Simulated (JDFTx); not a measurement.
# RbH (Fm-3m) in JDFTx: further runs

Aim: see how the results for RbH move with the level of theory and the settings. Levels: PBE0 (exact-exchange share 0.1), PBE0 (exact-exchange share 0.2), PBE0 (exact-exchange share 0.25). Tasks: single point.

Everything below comes from runs of JDFTx 1.7.0 (patched build). Logs are shortened: lines on timing, memory, paths and dates and some standing lists are left out, and cuts for length are marked. The log counts tension as positive stress, the text compression.

## 1. The crystal as given

It takes space group Fm-3m (No. 225, cubic). The conventional cell has a = 6.037 Å, b = 6.037 Å, c = 6.037 Å, α = 90.00°, β = 90.00°, γ = 90.00°. Rb (site symmetry m-3m) has 6 H at 3.02 Å as nearest neighbours. H (site symmetry m-3m) has 6 Rb at 3.02 Å as nearest neighbours.

## 2. Single point, PBE0 (exact-exchange share 0.1)

RbH.in

```
lattice \
    0.0000000000     5.7041383072     5.7041383072 \
    5.7041383072     0.0000000000     5.7041383072 \
    5.7041383072     5.7041383072     0.0000000000
coords-type Cartesian
ion Rb     0.0000000000     0.0000000000     0.0000000000 1
ion H      5.7041383072     5.7041383072     5.7041383072 1

ion-species pseudo/Rb.upf
ion-species pseudo/H.upf
elec-cutoff 36 288
elec-ex-corr hyb-PBE0
exchange-parameters 0.1
kpoint-folding 2 2 2
elec-smearing Fermi 0.0018374661
elec-n-bands 10
electronic-SCF nIterations 100 energyDiffThreshold 1e-07
electronic-minimize nIterations 30 energyDiffThreshold 1e-7
converge-empty-states yes
forces-output-coords Cartesian

dump-name run.$VAR
dump End Ecomponents EigStats BandEigs Kpoints Forces Stress
```

Potentials or basis: PseudoDojo-SR-PBE-0.5-standard with smoothed tails.

The run is started by

```sh
jdftx -c 1 -i RbH.in -o RbH.out
```

Standard output:

```text
*************** JDFTx 1.7.0 (patched build) ***************

Input parsed successfully to the following command list (including defaults):
[... the input with its defaults ...]

---------- Setting up symmetries ----------

Found 48 point-group symmetries of the bravais lattice
Found 48 space-group symmetries with basis
Applied RMS atom displacement 2.79175e-16 bohrs to make symmetries exact.

---------- Initializing the Grid ----------
R =
[            0      5.70414      5.70414  ]
[      5.70414            0      5.70414  ]
[      5.70414      5.70414            0  ]
unit cell volume = 371.193
G =
[  -0.550757   0.550757   0.550757  ]
[   0.550757  -0.550757   0.550757  ]
[   0.550757   0.550757  -0.550757  ]
Minimum fftbox size, Smin = [  64  64  64  ]
Chosen fftbox size, S = [  64  64  64  ]

---------- Initializing tighter grid for wavefunction operations ----------
R =
[            0      5.70414      5.70414  ]
[      5.70414            0      5.70414  ]
[      5.70414      5.70414            0  ]
unit cell volume = 371.193
G =
[  -0.550757   0.550757   0.550757  ]
[   0.550757  -0.550757   0.550757  ]
[   0.550757   0.550757  -0.550757  ]
Minimum fftbox size, Smin = [  44  44  44  ]
Chosen fftbox size, S = [  48  48  48  ]

---------- Exchange Correlation functional ----------
Initalized PBE GGA exchange.
Initalized PBE GGA correlation.
Will include 0.1 x exact exchange.

---------- Setting up pseudopotentials ----------
Width of ionic core gaussian charges (only for fluid interactions / plotting) set to 0

Reading pseudopotential file 'pseudo/Rb.upf':
  'Rb' pseudopotential, 'PBE' functional
  Generated using ONCVPSP code by D. R. Hamann
  9 valence electrons, 3 orbitals, 7 projectors, 1001 radial grid points, with lMax = 3
    4S    l: 0   occupation:  2.0   eigenvalue: -1.172069
    4P    l: 1   occupation:  6.0   eigenvalue: -0.586674
    5S    l: 0   occupation:  1.0   eigenvalue: -0.082006
  WARNING: large normalization error in atomic orbital 2s (integral: 0.975321).
  Core radius for overlap checks: 1.68 bohrs.

Reading pseudopotential file 'pseudo/H.upf':
  'H' pseudopotential, 'PBE' functional
  Generated using ONCVPSP code by D. R. Hamann
  1 valence electrons, 1 orbitals, 3 projectors, 1001 radial grid points, with lMax = 1
    1S    l: 0   occupation:  1.0   eigenvalue: -0.238602
  Core radius for overlap checks: 0.96 bohrs.

Initialized 2 species with 2 total atoms.

Folded 1 k-points by 2x2x2 to 8 k-points.

---------- Setting up k-points, bands, fillings ----------
Reduced to 3 k-points under symmetry.
Computing the number of bands and number of electrons
Calculating initial fillings.
nElectrons:  10.000000   nBands: 10   nStates: 3

----- Setting up reduced wavefunction bases (one per k-point) -----
average nbasis = 3841.375 , ideal nbasis = 3829.551

----- Initializing Supercell corresponding to k-point mesh -----
Lattice vector linear combinations in supercell:
[   2   0   0  ]
[   0   2   0  ]
[   0   0   2  ]
Supercell lattice vectors:
[  0  11.4083  11.4083  ]
[  11.4083  0  11.4083  ]
[  11.4083  11.4083  0  ]

-------- Setting up exchange kernel --------
Creating Wigner-Seitz truncated kernel on k-point supercell with sample count [  100 100 100 ]
Constructing Wigner-Seitz cell: 12 faces (12 quadrilaterals, 0 hexagons)
Gaussian width for range separation: 0.850001 bohrs.
FFT grid for long-range part: [ 100 100 100 ].
Planning fourier transform ... Done.
Computing truncated long-range part in real space ... Done.
Adding short-range part in reciprocal space ... Done.
Splitting supercell kernel to unit-cell with k-points ... Done.

---------- Setting up exact exchange ----------
Optimizing transforms to minimize k-point pairs ... done (1360 steps).
Reduced 64 k-pairs to 38 under symmetries.
Transforms per reduced k-pair: 1 min, 8 max, 4.2 mean.
Per-iteration cost relative to semi-local calculation ~ 40

---------- Setting up ewald sum ----------
Optimum gaussian width for ewald sums = 2.590721 bohr.
Real space sum over 1331 unit cells with max indices [  5  5  5  ]
Reciprocal space sum over 2197 terms with max indices [  6  6  6  ]

---------- Allocating electronic variables ----------
Initializing wave functions:  linear combination of atomic orbitals
Note: number of bands (10) exceeds available atomic orbitals (6)
Initializing semi-local functional for LCAO:
Initalized PBE GGA exchange.
Initalized PBE GGA correlation.
Rb pseudo-atom occupations:   s ( 2 1 )  p ( 6 )
H pseudo-atom occupations:   s ( 1 )
	FillingsUpdate:  mu: +0.223795642  nElectrons: 10.000000
LCAOMinimize: Iter:   0  F: -25.0943600355565763  |grad|_K:  1.034e-02  alpha:  1.000e+00
	FillingsUpdate:  mu: +0.207142672  nElectrons: 10.000000
LCAOMinimize: Iter:   1  F: -25.1080316017855907  |grad|_K:  5.366e-04  alpha:  8.135e-01  linmin:  1.679e-01  cgtest: -8.298e-01
	FillingsUpdate:  mu: +0.207082071  nElectrons: 10.000000
[... 5 lines of inner loops ...]
LCAOMinimize: Iter:   4  F: -25.1080649302849679  |grad|_K:  5.244e-07  alpha:  8.757e-01  linmin:  9.831e-05  cgtest: -5.092e-04
	FillingsUpdate:  mu: +0.207315062  nElectrons: 10.000000
LCAOMinimize: Iter:   5  F: -25.1080649303200047  |grad|_K:  5.512e-08  alpha:  8.512e-01  linmin: -1.984e-03  cgtest:  7.621e-03
LCAOMinimize: Converged (|Delta F|<1.000000e-06 for 2 iters).

-------- Electronic minimization -----------
Will mix electronic density at each iteration.
Constructing ACE exchange operator ... done.

	FillingsUpdate:  mu: +0.207315062  nElectrons: 10.000000
	FillingsUpdate:  mu: +0.153163763  nElectrons: 10.000000
SCF: Cycle:  0   F: -24.837873598526116   dF: -3.065e-02   |Residual|: 8.670e-02   |deigs|: 2.077e-01
	FillingsUpdate:  mu: +0.142571170  nElectrons: 10.000000
SCF: Cycle:  1   F: -24.840864747350139   dF: -2.991e-03   |Residual|: 3.416e-02   |deigs|: 1.613e-02
	FillingsUpdate:  mu: +0.138014007  nElectrons: 10.000000
SCF: Cycle:  2   F: -24.840974704394913   dF: -1.100e-04   |Residual|: 3.836e-03   |deigs|: 5.927e-03
	FillingsUpdate:  mu: +0.138019461  nElectrons: 10.000000
SCF: Cycle:  3   F: -24.840938625466386   dF: +3.608e-05   |Residual|: 4.234e-04   |deigs|: 9.801e-04
	FillingsUpdate:  mu: +0.138007251  nElectrons: 10.000000
SCF: Cycle:  4   F: -24.840938558039547   dF: +6.743e-08   |Residual|: 2.529e-04   |deigs|: 6.029e-04
	FillingsUpdate:  mu: +0.137988781  nElectrons: 10.000000
SCF: Cycle:  5   F: -24.840940375506555   dF: -1.817e-06   |Residual|: 5.086e-05   |deigs|: 9.881e-04
	FillingsUpdate:  mu: +0.137987228  nElectrons: 10.000000
SCF: Cycle:  6   F: -24.840940094062592   dF: +2.814e-07   |Residual|: 3.645e-05   |deigs|: 2.854e-04
	FillingsUpdate:  mu: +0.137982027  nElectrons: 10.000000
SCF: Cycle:  7   F: -24.840939653297703   dF: +4.408e-07   |Residual|: 1.187e-05   |deigs|: 1.968e-04
	FillingsUpdate:  mu: +0.137981190  nElectrons: 10.000000
SCF: Cycle:  8   F: -24.840939487877552   dF: +1.654e-07   |Residual|: 2.986e-06   |deigs|: 1.744e-04
	FillingsUpdate:  mu: +0.137979899  nElectrons: 10.000000
[... 77 lines left out ...]
	FillingsUpdate:  mu: +0.136345724  nElectrons: 10.000000
VxxLoop: Iter:  2   F: -24.839670317173770   dF: +3.103e-04
Constructing ACE exchange operator ... done.

	FillingsUpdate:  mu: +0.136369160  nElectrons: 10.000000
SCF: Cycle:  0   F: -24.839721015944711   dF: -5.070e-05   |Residual|: 2.308e-04   |deigs|: 8.421e-05
	FillingsUpdate:  mu: +0.136369142  nElectrons: 10.000000
SCF: Cycle:  1   F: -24.839721029832635   dF: -1.389e-08   |Residual|: 2.293e-04   |deigs|: 4.757e-06
	FillingsUpdate:  mu: +0.136369153  nElectrons: 10.000000
[... 17 further cycles ...]
SCF: Cycle: 19   F: -24.839723828222933   dF: -3.298e-09   |Residual|: 6.023e-07   |deigs|: 1.733e-07
	FillingsUpdate:  mu: +0.136384514  nElectrons: 10.000000
SCF: Cycle: 20   F: -24.839723865760114   dF: -3.754e-08   |Residual|: 1.258e-06   |deigs|: 3.513e-07
SCF: Converged (|Delta E|<1.000000e-07 for 2 iters).

	FillingsUpdate:  mu: +0.136384514  nElectrons: 10.000000
VxxLoop: Iter:  3   F: -24.839723865760114   dF: -5.355e-05
Constructing ACE exchange operator ... done.

	FillingsUpdate:  mu: +0.136386538  nElectrons: 10.000000
SCF: Cycle:  0   F: -24.839729493801055   dF: -5.628e-06   |Residual|: 1.124e-05   |deigs|: 9.412e-06
	FillingsUpdate:  mu: +0.136386496  nElectrons: 10.000000
SCF: Cycle:  1   F: -24.839729502530595   dF: -8.730e-09   |Residual|: 1.146e-05   |deigs|: 8.723e-07
	FillingsUpdate:  mu: +0.136386474  nElectrons: 10.000000
[... 12 further cycles ...]
SCF: Cycle: 14   F: -24.839729466819488   dF: -6.606e-08   |Residual|: 3.572e-06   |deigs|: 4.800e-07
	FillingsUpdate:  mu: +0.136387888  nElectrons: 10.000000
SCF: Cycle: 15   F: -24.839729477792499   dF: -1.097e-08   |Residual|: 2.381e-06   |deigs|: 1.581e-07
SCF: Converged (|Delta E|<1.000000e-07 for 2 iters).

	FillingsUpdate:  mu: +0.136387888  nElectrons: 10.000000
VxxLoop: Iter:  4   F: -24.839729477792499   dF: -5.612e-06
Constructing ACE exchange operator ... done.

	FillingsUpdate:  mu: +0.136388088  nElectrons: 10.000000
SCF: Cycle:  0   F: -24.839730041513469   dF: -5.637e-07   |Residual|: 1.227e-07   |deigs|: 1.542e-06
	FillingsUpdate:  mu: +0.136388082  nElectrons: 10.000000
SCF: Cycle:  1   F: -24.839730038336789   dF: +3.177e-09   |Residual|: 3.107e-07   |deigs|: 3.760e-07
	FillingsUpdate:  mu: +0.136388135  nElectrons: 10.000000
[... 8 further cycles ...]
SCF: Cycle: 10   F: -24.839730033034186   dF: -1.648e-11   |Residual|: 5.346e-07   |deigs|: 7.640e-08
	FillingsUpdate:  mu: +0.136388119  nElectrons: 10.000000
SCF: Cycle: 11   F: -24.839730033095396   dF: -6.121e-11   |Residual|: 5.379e-07   |deigs|: 6.609e-08
SCF: Converged (|Delta E|<1.000000e-07 for 2 iters).

	FillingsUpdate:  mu: +0.136388119  nElectrons: 10.000000
VxxLoop: Iter:  5   F: -24.839730033095396   dF: -5.553e-07
Constructing ACE exchange operator ... done.

	FillingsUpdate:  mu: +0.136388143  nElectrons: 10.000000
SCF: Cycle:  0   F: -24.839730052158103   dF: -1.906e-08   |Residual|: 1.853e-07   |deigs|: 6.557e-07
	FillingsUpdate:  mu: +0.136388140  nElectrons: 10.000000
SCF: Cycle:  1   F: -24.839730053895618   dF: -1.738e-09   |Residual|: 9.924e-08   |deigs|: 2.214e-07
SCF: Converged (|Delta E|<1.000000e-07 for 2 iters).

	FillingsUpdate:  mu: +0.136388140  nElectrons: 10.000000
VxxLoop: Iter:  6   F: -24.839730053895618   dF: -2.080e-08
Setting wave functions to eigenvectors of Hamiltonian
Converging empty states (this may take a while): |deigs|: 1.027e-06
Computing exact exchange ... done.

# Stress tensor in Cartesian coordinates [Eh/a0^3]:
[  -1.3589e-05            0            0  ]
[            0  -1.3589e-05            0  ]
[            0            0  -1.3589e-05  ]

# Ionic positions in cartesian coordinates:
ion Rb  -0.000000000000000   0.000000000000000   0.000000000000000 1
ion H   5.704138307200000   5.704138307200000   5.704138307200001 1

# Forces in Cartesian coordinates:
force Rb   0.000000000000000  -0.000000000000000   0.000000000000000 1
force H  -0.000000000000000   0.000000000000000   0.000000000000000 1

# Energy components:
   Eewald =      -17.3371445738472332
       EH =        5.1781694432821652
     Eloc =      -14.8204989981762711
      Enl =       -1.0745780067061830
      Exc =       -6.6590571734890016
 Exc_core =        2.4549014190416965
      EXX =       -0.3803264080345360
       KE =        7.7988042440337431
-------------------------------------
     Etot =      -24.8397300538956181
       TS =        0.0000000000000001
-------------------------------------
        F =      -24.8397300538956181

IonicMinimize: Iter:   0  F: -24.839730053895618  |grad|_K:       -nan
IonicMinimize: None of the convergence criteria satisfied after 0 iterations.

#--- Lowdin population analysis ---
# oxidation-state Rb +0.783
# oxidation-state H -0.729

Dumping 'run.eigStats' ...
	eMin: -0.921169 at state 0 ( [ +0.000000 +0.000000 +0.000000 ] spin 0 )
	HOMO: +0.068554 at state 1 ( [ +0.000000 +0.000000 +0.500000 ] spin 0 )
	mu  : +0.136388
	LUMO: +0.199364 at state 1 ( [ +0.000000 +0.000000 +0.500000 ] spin 0 )
	eMax: +0.464599 at state 1 ( [ +0.000000 +0.000000 +0.500000 ] spin 0 )
	HOMO-LUMO gap: +0.130809
	Optical gap  : +0.130809 at state 1 ( [ +0.000000 +0.000000 +0.500000 ] spin 0 )
Done!
[note: mu as printed may lie anywhere between the filled and the empty levels]
```

It took 63 s on 1 thread of AMD EPYC 9R45 (Zen 5), shared host; peak memory 0.19 GiB.

These settings aren't checked as converged: the numbers below hold their error.

What came out:

* Free energy: -675.9235 eV
* Pressure: 0.4 GPa
* Band gap on the k mesh: 3.56 eV, direct
* Loewdin charges: Rb +0.78; H -0.73 e

Caveat: the k mesh is coarse (spacing up to 0.90 Å⁻¹), so the values aren't converged, least of all with exact exchange; the hybrid runs on potentials with a model core; the potentials were made for another functional, which shifts forces and pressure.

## 3. Single point, PBE0 (exact-exchange share 0.2)

Edit RbH.in of step 2 so:

```diff
@@ -12,3 +12,3 @@
 elec-ex-corr hyb-PBE0
-exchange-parameters 0.1
+exchange-parameters 0.2
 kpoint-folding 2 2 2
@@ -22,2 +22,2 @@
 dump-name run.$VAR
-dump End Ecomponents EigStats BandEigs Kpoints Forces Stress
+dump End Ecomponents EigStats BandEigs Kpoints Forces Stress ElecDensity Dtot KEdensity
```

Potentials or basis: PseudoDojo-SR-PBE-0.5-standard with smoothed tails.

The run is started by

```sh
jdftx -c 1 -i RbH.in -o RbH.out
```

Wall time 78 s (1 thread of AMD EPYC 9R45 (Zen 5), shared host); peak memory 0.19 GiB.

These settings aren't checked as converged: the numbers below hold their error.

Results:

```
Free energy            : -674.7536 eV
Pressure               : 0.3 GPa
Band gap on the k mesh : 4.27 eV, direct
Loewdin charges        : Rb +0.79; H -0.73 e
```

Caveat: the k mesh is coarse (spacing up to 0.90 Å⁻¹), so the values aren't converged, least of all with exact exchange; the hybrid runs on potentials with a model core; the potentials were made for another functional, which shifts forces and pressure.

## 4. Single point, PBE0 (exact-exchange share 0.25)

Edit RbH.in of step 3 so:

```diff
@@ -12,3 +12,3 @@
 elec-ex-corr hyb-PBE0
-exchange-parameters 0.2
+exchange-parameters 0.25
 kpoint-folding 2 2 2
```

The run is started by

```sh
jdftx -c 1 -i RbH.in -o RbH.out
```

It took 79 s on 1 thread of AMD EPYC 9R45 (Zen 5), shared host; peak memory 0.2 GiB.

The run converged, but some of its settings lie outside the range that counts as converged, so its numbers aren't taken as properties of the crystal.

What came out:

```yaml
Free_energy: -674.1732 eV
Pressure: 0.3 GPa
Band_gap_on_the_k_mesh: 4.63 eV, direct
Loewdin_charges: Rb +0.79; H -0.74 e
```

Caveat: the k mesh is coarse (spacing up to 0.90 Å⁻¹), so the values aren't converged, least of all with exact exchange; the hybrid runs on potentials with a model core; the potentials were made for another functional, which shifts forces and pressure.
